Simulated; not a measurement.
# Ti4W: properties of a relaxed candidate

Aim: for this structure of Ti4W, see how the gap depends on the functional.

Program: an electronic-structure code. Level of theory: DFT PBE, scalar-relativistic, plane waves, PAW, unless a step names another level. These are calculated values, not measurements.

1 further run of the same task is left out (it didn't finish).

## Step 1: Starting point

Symmetry: R-3m, No. 166, trigonal system. The conventional cell has a = 4.586 Å, b = 4.586 Å, c = 13.882 Å, α = 90.00°, β = 90.00°, γ = 120.00°. Ti (site symmetry 3m) has 3 W at 2.79 Å and 11 Ti at 2.85 to 3.19 Å as nearest neighbours. Around Ti (site symmetry 3m) lie 1 W at 2.55 Å and 7 Ti at 2.69 to 2.96 Å. W (site symmetry -3m) has 8 Ti at 2.55 to 2.79 Å as nearest neighbours.

Structure file:

```
CELL_PARAMETERS angstrom
2.29308 1.32391 4.62728
-2.29308 1.32391 4.62728
0.00000 -2.64782 4.62728
ATOMIC_POSITIONS crystal
Ti 0.89720 0.89720 0.89720
Ti 0.10280 0.10280 0.10280
Ti 0.31625 0.31625 0.31625
Ti 0.68375 0.68375 0.68375
W 0.50000 0.50000 0.50000
```

The cell was relaxed beforehand at this level, from a generated guess; it needn't be the stable form of this composition. At a tolerance of 0.05 Å it has space group R-3m (No. 166); it has 16.86 Å³/atom, an uncorrected energy of +0.04 eV/atom over the elements and, on its mesh, gap none (metal).

## Step 2: Level of theory: PBEsol

input.yaml reads:

```yaml
crystal:
  lattice:
    - [2.2930757738, 1.3239079153, 4.6272773253]
    - [-2.2930757738, 1.3239079153, 4.6272773253]
    - [0.0, -2.6478158306, 4.6272773253]
  atoms:
    - { symbol: Ti, position: [0.8971991042, 0.8971991042, 0.8971991042] }
    - { symbol: Ti, position: [0.1028008958, 0.1028008958, 0.1028008958] }
    - { symbol: Ti, position: [0.3162477341, 0.3162477341, 0.3162477341] }
    - { symbol: Ti, position: [0.6837522659, 0.6837522659, 0.6837522659] }
    - { symbol: W, position: [0.5, 0.5, 0.5] }
basis:
  ecutwfc: 420
kpoints:
  mp_grid: { grid: [12, 12, 12] }
  band_path:
    path:
      - [[0.0, 0.0, 0.0], [0.5, 0.5, 0.5], [0.77876091, 0.22123909, 0.5]]
      - [[0.5, -0.22123909, 0.22123909], [0.5, 0.0, 0.0], [0.0, 0.0, 0.0], [0.36061955, -0.36061955, 0.0]]
      - [[0.63938045, 0.0, 0.36061955], [0.5, 0.0, 0.5], [0.0, 0.0, 0.0]]
    npoints: 14
hamiltonian:
  xc: pbesol
scf:
  occupations: { method: gaussian, width: 0.1 }
  n_extra_bands: 12
output:
  forces: true
  stress: true
  eigenvalues: true
  populations: true
  dos: { projected: true, de: 0.02, nscf_kmesh: { grid: [15, 15, 15] } }
  bader: true
```

Started as:

```console
> dft run input.yaml --threads 1 --pin off --max-ram 2560MiB --backend cpu --events-out ev --progress --plain --runs-dir out
```

Output:

```text
Warning: RAYON_NUM_THREADS=1 ignored (pool sized by the plan → 1); use --threads N
scf.n_extra_bands = 12 over 31 filled bands (N_el = 62.0): the run solves 43 bands
Engine: dft, x86_64-unknown-linux-gnu
Pseudopotentials: kind: paw
Pseudopotential: Ti, paw, valence charge 12, recommended cutoff 420 eV (normal), Ti.paw
Pseudopotential: W, paw, valence charge 14, recommended cutoff 420 eV (normal), W.paw
Functional definition: PBEsol
  exchange = pbesol_x
  correlation = pbesol_c
Crystal: 5 atoms, lattice volume = 84.286 Å³
Basis set: ecut = 420 eV, 1641 PW (Γ), exchange–correlation on 72×72×72 points (8 copies of the dense FFT grid, shifted against one another)
Bands: 43, of which v1, the nominal top of the filled ones, is band 31 counted from 1 (30 counted from 0)
Symmetry: 12 space group operations
Space group: R-3m (ITA 166), of the structure as read, at distance tolerance 4.4e-5 Å
k-points: 189 of 1728
Non-local potential: Ti, projectors of the file, l = 0: 3, l = 1: 2, l = 2: 3, l = 3: 1
Non-local potential: W, projectors of the file, l = 0: 3, l = 1: 2, l = 2: 2, l = 3: 1
PAW form: soft (Blöchl's): semilocal exchange-correlation on the pseudo side does not see the compensation charge
PAW frozen core: Ti, regenerated for the run's functional, and the local potential with it (the file was generated under x = pbe(κ = 0.804, μ = 0.2195149727645171), c = pbe(β = 0.06672455060314922))
PAW frozen core: W, regenerated for the run's functional, and the local potential with it (the file was generated under x = pbe(κ = 0.804, μ = 0.2195149727645171), c = pbe(β = 0.06672455060314922))
PAW one-centre angular grid: Ti, 590 points (default); XC on 64 Gauss nodes
PAW one-centre angular grid: W, 590 points (default); XC on 64 Gauss nodes
Initial density: superposition of atomic densities (neutral atoms: chi_scale 0, normalization atom), corrected by the library's trained network
Initial wavefunctions: pseudopotential atomic-orbital guess
Functional: x = pbesol(κ = 0.804, μ = 0.12345679012345678), c = pbesol(β = 0.046)
SCF iter   1: F=—  HF=-20152.015863 eV  |F-HF|=—  |Δ(HF+E_count)|=         —  Δρ=1.59e-2  dr2=4.11e-1  ethr=1.77e-3  ⟨swp⟩=4.1  Hψ=28876  notcnv=0  defer=4
preconditioner: auto → Kerker (q_TF=auto, 2.592 Å⁻¹)  [metal: Δε(μ)=0.004 eV  Ē_g=3.730 eV  σ=0.100 eV  W_gap=0.02  n_scr=20 (ndim 8)  ℏωp=19.0 eV  f_vac=0.000  D(μ)=6.69/eV (n_scr^D=70)]
SCF iter   2: F=—  HF=-20151.977189 eV  |F-HF|=—  |Δ(HF+E_count)|=   3.87e-2  Δρ=7.10e-3  dr2=8.09e-2  ethr=6.63e-4  ⟨swp⟩=2.0  Hψ=10688  notcnv=0  defer=1019
SCF iter   3: F=—  HF=-20151.967571 eV  |F-HF|=—  |Δ(HF+E_count)|=   9.62e-3  Δρ=1.02e-3  dr2=8.84e-4  ethr=1.30e-4  ⟨swp⟩=2.0  Hψ=8851  notcnv=0  defer=1019
SCF iter   4: F=—  HF=-20151.967427 eV  |F-HF|=—  |Δ(HF+E_count)|=   1.45e-4  Δρ=2.27e-4  dr2=5.04e-5  ethr=1.43e-6  ⟨swp⟩=2.0  Hψ=9202  notcnv=0  defer=1019
SCF iter   5: F=—  HF=-20151.967422 eV  |F-HF|=—  |Δ(HF+E_count)|=   4.71e-6  Δρ=3.69e-5  dr2=8.66e-7  ethr=8.13e-8  ⟨swp⟩=2.0  Hψ=9419  notcnv=0  defer=1019
SCF iter   6: F=-20151.967422 eV  HF=-20151.967422 eV  |F-HF|=2.54e-8  |Δ(HF+E_count)|=   6.70e-8  Δρ=9.67e-6  dr2=6.81e-8  ethr=1.61e-10  ⟨swp⟩=9.0  Hψ=35026  notcnv=0
SCF 1 converged in 6 iterations: F = -20151.967422 eV  dr2 = 6.81e-8
NSCF: frozen V_eff on 101 k-points
NSCF: frozen V_eff on 344 k-points
SCF converged after 6 iterations
Free energy (F): -20151.967422 eV
Harris-Foulkes:  -20151.967422 eV  (|F-HF|=2.54e-8)
Internal energy: -20151.930930 eV  (E = F + TS)
E sigma→0 (E₀):  -20151.949176 eV
Entropy (-TS):   -0.036491 eV (-7.298 meV/atom)
Fermi energy:    14.695636 eV
--- Per-component energies (eV) ---
  E_band       = -720.584432
  E_kinetic    = 1540.147813
  E_local      = -3889.421868  (includes V_loc(G=0)·N_el)
  E_nonlocal   = 42.568671
  E_hartree    = 1559.938776
  E_xc         = -651.566436
  E_vxc        = -724.197228  (∫ρ·V_xc dr)
  E_paw        = -12526.441331  (= ΣΔE_a)
  E_vpaw       = -809.560557  (= ΣTr[D̂ρ^β])
  E_aug_tail   = 0.000386  (compensation charges beyond the density's cutoff)
  E_ewald      = -6227.936271
  E_core_change = 0.779329  (= ΣΔE_core)
  E_smearing   = -0.036491  (= −TS)
  E_closure    = -0.000000  (closes the sum)
  Σ components = -20151.967422   (vs F -20151.967422, Δ=0.00e0)
--- Forces (eV/Å), atoms counted from 1 ---
  atom   1  Ti    -0.00000000     0.00000000    -0.01657278
  atom   2  Ti     0.00000000    -0.00000000     0.01657278
  atom   3  Ti     0.00000000    -0.00000000     0.09444567
  atom   4  Ti    -0.00000000     0.00000000    -0.09444567
  atom   5  W      0.00000000     0.00000000     0.00000000
  max |Σ_I F_I| component: 1.01e-28 eV/Å
--- Stress (GPa, compression-positive) ---
       -5.160507      -0.000000      -0.000000
       -0.000000      -5.160507       0.000000
       -0.000000       0.000000      -5.391911
  P = ⅓ Tr σ = -5.2376 GPa (-52.376 kbar)
--- Band table (eV; the first three rows and the last of 189) ---
  k-point 0: bands = ["-58.0161", "-41.5050", "-41.4366", "-41.3609", "-41.2344", "-22.3687", "-22.3190", "-22.3190", "-17.9802", "-17.9742", "-17.9742", "-17.8412", "-17.8412", "-17.8238", "-17.8238", "-17.8136", "-17.6378", "-17.5613", "-17.4460", "-17.4460", "8.2565", "12.8495", "12.8495", "13.3903", "13.4850", "13.4850", "13.5780", "13.5780", "13.7642", "13.7642", "14.0460", "14.0574", "15.8322", "15.8397", "15.8397", "15.9107", "17.0436", "17.0436", "17.6134", "17.6134", "17.9514", "17.9514", "18.0704"]
  k-point 1: bands = ["-58.0161", "-41.5033", "-41.4369", "-41.3600", "-41.2367", "-22.3687", "-22.3194", "-22.3188", "-17.9910", "-17.9825", "-17.9704", "-17.8551", "-17.8503", "-17.8259", "-17.8015", "-17.7843", "-17.6383", "-17.5631", "-17.4557", "-17.4456", "8.3481", "12.7546", "12.8883", "13.2120", "13.4010", "13.4423", "13.4979", "13.6063", "13.7885", "13.8982", "14.1400", "14.2718", "15.7483", "15.8152", "15.8554", "16.0882", "16.9026", "16.9361", "17.6125", "17.6922", "17.9110", "17.9491", "18.0122"]
  k-point 2: bands = ["-58.0161", "-41.4987", "-41.4379", "-41.3572", "-41.2434", "-22.3688", "-22.3203", "-22.3182", "-18.0168", "-18.0040", "-17.9535", "-17.8667", "-17.8631", "-17.8064", "-17.7718", "-17.7499", "-17.6385", "-17.5683", "-17.4808", "-17.4440", "8.6171", "12.5196", "12.9365", "12.9987", "13.2099", "13.2662", "13.5366", "13.6854", "13.8572", "14.1411", "14.2870", "14.5884", "15.7009", "15.7412", "15.9294", "16.3402", "16.6389", "16.6465", "17.6382", "17.7793", "17.7955", "17.8746", "17.9562"]
  k-point 188: bands = ["-58.0161", "-41.4765", "-41.4599", "-41.3702", "-41.2309", "-22.3553", "-22.3199", "-22.3199", "-17.9539", "-17.9539", "-17.9276", "-17.9276", "-17.9158", "-17.7808", "-17.7572", "-17.7572", "-17.7270", "-17.5928", "-17.4439", "-17.4439", "9.9078", "10.6957", "12.0086", "12.0086", "13.1112", "13.5231", "13.6582", "13.6582", "14.2620", "14.2620", "14.3476", "14.3476", "15.3227", "15.3227", "17.0755", "17.0755", "17.1797", "17.3921", "17.3921", "17.5991", "18.1075", "18.1075", "18.2939"]
--- Löwdin populations: 5 sites ---
  site symbol       q [e]
     0     Ti     11.7446
     1     Ti     11.7446
     2     Ti     11.8285
     3     Ti     11.8285
     4      W     14.2875
  spilling = 0.009135 (of n_electrons = 62.000000)
--- Bader charges: 5 sites ---
  site symbol  charge [e]  shift [e]
     0     Ti      0.6861     0.0027
     1     Ti      0.6861     0.0027
     2     Ti      0.3987     0.0002
     3     Ti      0.3988     0.0002
     4      W     -2.1697     0.0059
  estimated error of the sums over rays = 6.7e-4 e
```

Wall time 2.2 min (1 thread of Intel Xeon Platinum 8223CL at 3.00GHz (Skylake/Cascade Lake), shared host); peak memory 1 GiB.

Site by site:

```tsv
atom	Löwdin electrons	Bader charge (e)	Bader volume (Å³)
Ti1	11.74	+0.69	13.6
Ti2	11.74	+0.69	13.6
Ti3	11.83	+0.40	14.4
Ti4	11.83	+0.40	14.4
W5	14.29	-2.17	28.2
```

The Löwdin counts miss 0.57 of the 62 electrons, which the atomic orbitals do not span, so they are no charges.

From bands.tsv, the levels nearest the Fermi level at the path's corners, in eV from the Fermi level:

| point | band 28 | band 29 | band 30 | band 31 | band 32 | band 33 | band 34 | band 35 |
| --- | --- | --- | --- | --- | --- | --- | --- | --- |
| Γ | -1.12 | -0.93 | -0.93 | -0.65 | -0.64 | 1.14 | 1.14 | 1.14 |
| T | -1.04 | -0.43 | -0.43 | -0.35 | -0.35 | 0.63 | 0.63 | 2.38 |
| H2 | -0.55 | -0.36 | -0.14 | -0.12 | 0.07 | 0.28 | 0.67 | 1.04 |
| H0 | -0.55 | -0.36 | -0.14 | -0.12 | 0.07 | 0.28 | 0.67 | 1.04 |
| L | -0.86 | -0.68 | -0.29 | -0.28 | 0.04 | 0.32 | 0.87 | 1.21 |
| Γ | -1.12 | -0.93 | -0.93 | -0.65 | -0.64 | 1.14 | 1.14 | 1.14 |
| S0 | -0.61 | -0.47 | -0.33 | 0.03 | 0.13 | 0.45 | 0.58 | 0.72 |
| S2 | -0.61 | -0.47 | -0.33 | 0.03 | 0.13 | 0.45 | 0.58 | 0.72 |
| F | -0.85 | -0.56 | -0.29 | -0.07 | 0.02 | 0.58 | 1.29 | 1.45 |
| Γ | -1.12 | -0.93 | -0.93 | -0.65 | -0.64 | 1.14 | 1.14 | 1.14 |

Counts of states by energy window (eV from the Fermi level), total and by projection:

```
from  to  total  Ti 4s  Ti 3d  W 5d
  -6  -5   0.45   0.29   0.01  0.00
  -5  -4   0.87   0.48   0.07  0.02
  -4  -3   1.35   0.60   0.30  0.14
  -3  -2   5.39   1.06   2.47  1.52
  -2  -1   4.81   0.28   2.59  1.70
  -1   0   9.09   0.35   6.34  1.88
   0   1   6.22   0.28   5.01  0.35
   1   2   4.45   0.08   4.03  0.19
```

The solved bands begin to run out at 3.2 eV, so nothing above is shown.

A further 40 or so states lie below the table's range.

## Step 3: Comparison of the levels of theory

```tsv
level	gap (eV)	pressure (GPa)	CPU time	against the first
PBE	0.00	0.0	2.3 min	× 1
PBEsol	0.00	-5.2	2.2 min	× 0.95
```

All at the geometry relaxed with the first.

## Step 4: Results

```
                          quantity                         value
                      gap (PBEsol)                  none (metal)
states at the Fermi level (PBEsol)          7.08 per eV per cell
            Bader charges (PBEsol)  Ti +0.40 to +0.69, W -2.17 e
```

**Reading.** All levels find a metal. At this fixed cell PBEsol gives -5.2 GPa, so it would relax to a smaller volume. These runs have no spin-orbit coupling; with W it would split and shift bands.
